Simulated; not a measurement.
Program: an electronic-structure code.

Input file:

```yaml
accuracy: low
crystal:
  lattice:
    - [8.299595, 0.0, 0.0]
    - [4.149798, 7.18766, 0.0]
    - [0.0, 0.0, 19.623665]
  atoms:
    - { symbol: In, position: [0.0, 0.0, 0.0509589] }
    - { symbol: P, position: [0.1666667, 0.1666667, 0.0941248] }
    - { symbol: In, position: [0.0, 0.5, 0.0509589] }
    - { symbol: P, position: [0.1666667, 0.6666667, 0.0941248] }
    - { symbol: In, position: [0.5, 0.0, 0.0509589] }
    - { symbol: P, position: [0.6666667, 0.1666667, 0.0941248] }
    - { symbol: In, position: [0.5, 0.5, 0.0509589] }
    - { symbol: P, position: [0.6666667, 0.6666667, 0.0941248] }
    - { symbol: In, position: [0.64134986, 0.65122743, 0.23168817] }
    - { symbol: P, position: [0.80593686, 0.82402482, 0.2661251] }
    - { symbol: In, position: [0.67150784, 0.13580004, 0.22606425] }
    - { symbol: P, position: [0.85193205, 0.32675621, 0.26045135] }
    - { symbol: In, position: [0.14393985, 0.67470478, 0.22368058] }
    - { symbol: P, position: [0.30814457, 0.84045329, 0.26679322] }
    - { symbol: In, position: [0.16184054, 0.18441887, 0.23141969] }
    - { symbol: P, position: [0.33851464, 0.33294822, 0.28102705] }
    - { symbol: In, position: [0.24180734, 0.26096207, 0.43634755] }
    - { symbol: P, position: [0.41657675, 0.43439587, 0.37401243] }
    - { symbol: In, position: [0.25934652, 0.7953301, 0.39072386] }
    - { symbol: P, position: [0.43366556, 0.89611402, 0.4635557] }
    - { symbol: In, position: [0.79504771, 0.28174607, 0.39212281] }
    - { symbol: P, position: [-0.09359992, 0.46812674, 0.45937801] }
    - { symbol: In, position: [0.7869967, 0.78598494, 0.3923201] }
    - { symbol: P, position: [-0.03757621, 0.9333178, 0.45559553] }
    - { symbol: "N", position: [0.39197928, 0.31687476, 0.54697385] }
    - { symbol: H, position: [0.4153709, 0.19014675, 0.57106721] }
    - { symbol: H, position: [0.50931853, 0.33251931, 0.54560638] }
    - { symbol: H, position: [0.26357346, 0.42629584, 0.55953282] }
basis:
  ecutwfc: 420.0
kpoints:
  mp_grid: { grid: [2, 2, 1] }
hamiltonian:
  xc: pbe
  dispersion: d3bj
  pseudopotentials: { kind: paw, paw: { folder: soft_1 } }
scf:
  occupations: { method: fermi_dirac, width: 0.05 }
  lower_state_search: "off"
  max_iter: 97
md:
  timestep: 0.5
  n_steps: 25
  ensemble: nvt_langevin
  temperature: 1350.0
  initial_velocities: maxwell_boltzmann
  seed: 958701
  friction: 0.05
  constraints: [{ sites: [0, 1, 2, 3, 4, 5, 6, 7] }]
  dt: 0.5
```

Run as:

```bash
$ dft run input.yaml --threads 4 --pin off --max-ram 10240MiB --backend cpu --events-out ev --progress --plain --runs-dir out
```

What does the program answer?

The program refused the input.

```
Error: YAML parse error: error: line 57 column 3: unknown field `dt`, expected one of timestep, n_steps, ensemble, temperature, temperature_schedule, friction, pressure, stress_2d, fix_cell, beads, quantum_up_to, nose_hoover, initial_velocities, initial_site_velocities, seed, constraints, density_extrapolation, masses
  --> <input>:57:3
   |
55 |   friction: 0.05
56 |   constraints: [{ sites: [0, 1, 2, 3, 4, 5, 6, 7] }]
57 |   dt: 0.5
   |   ^ unknown field `dt`, expected one of timestep, n_steps, ensemble, temperature, temperature_schedule, friction, pressure, stress_2d, fix_cell, beads, quantum_up_to, nose_hoover, initial_velocities, initial_site_velocities, seed, constraints, density_extrapolation, masses
58 | checkpoint: { write: ck, compress: false, write_wavefunctions: fals…
```

Cost: the PBE-D3(BJ) dynamics run behind this (28 atoms in its input) lasted 0.03 s of wall time on 4 threads of Arm Neoverse V1. The host was shared, so the time is rough. The program was a development build.
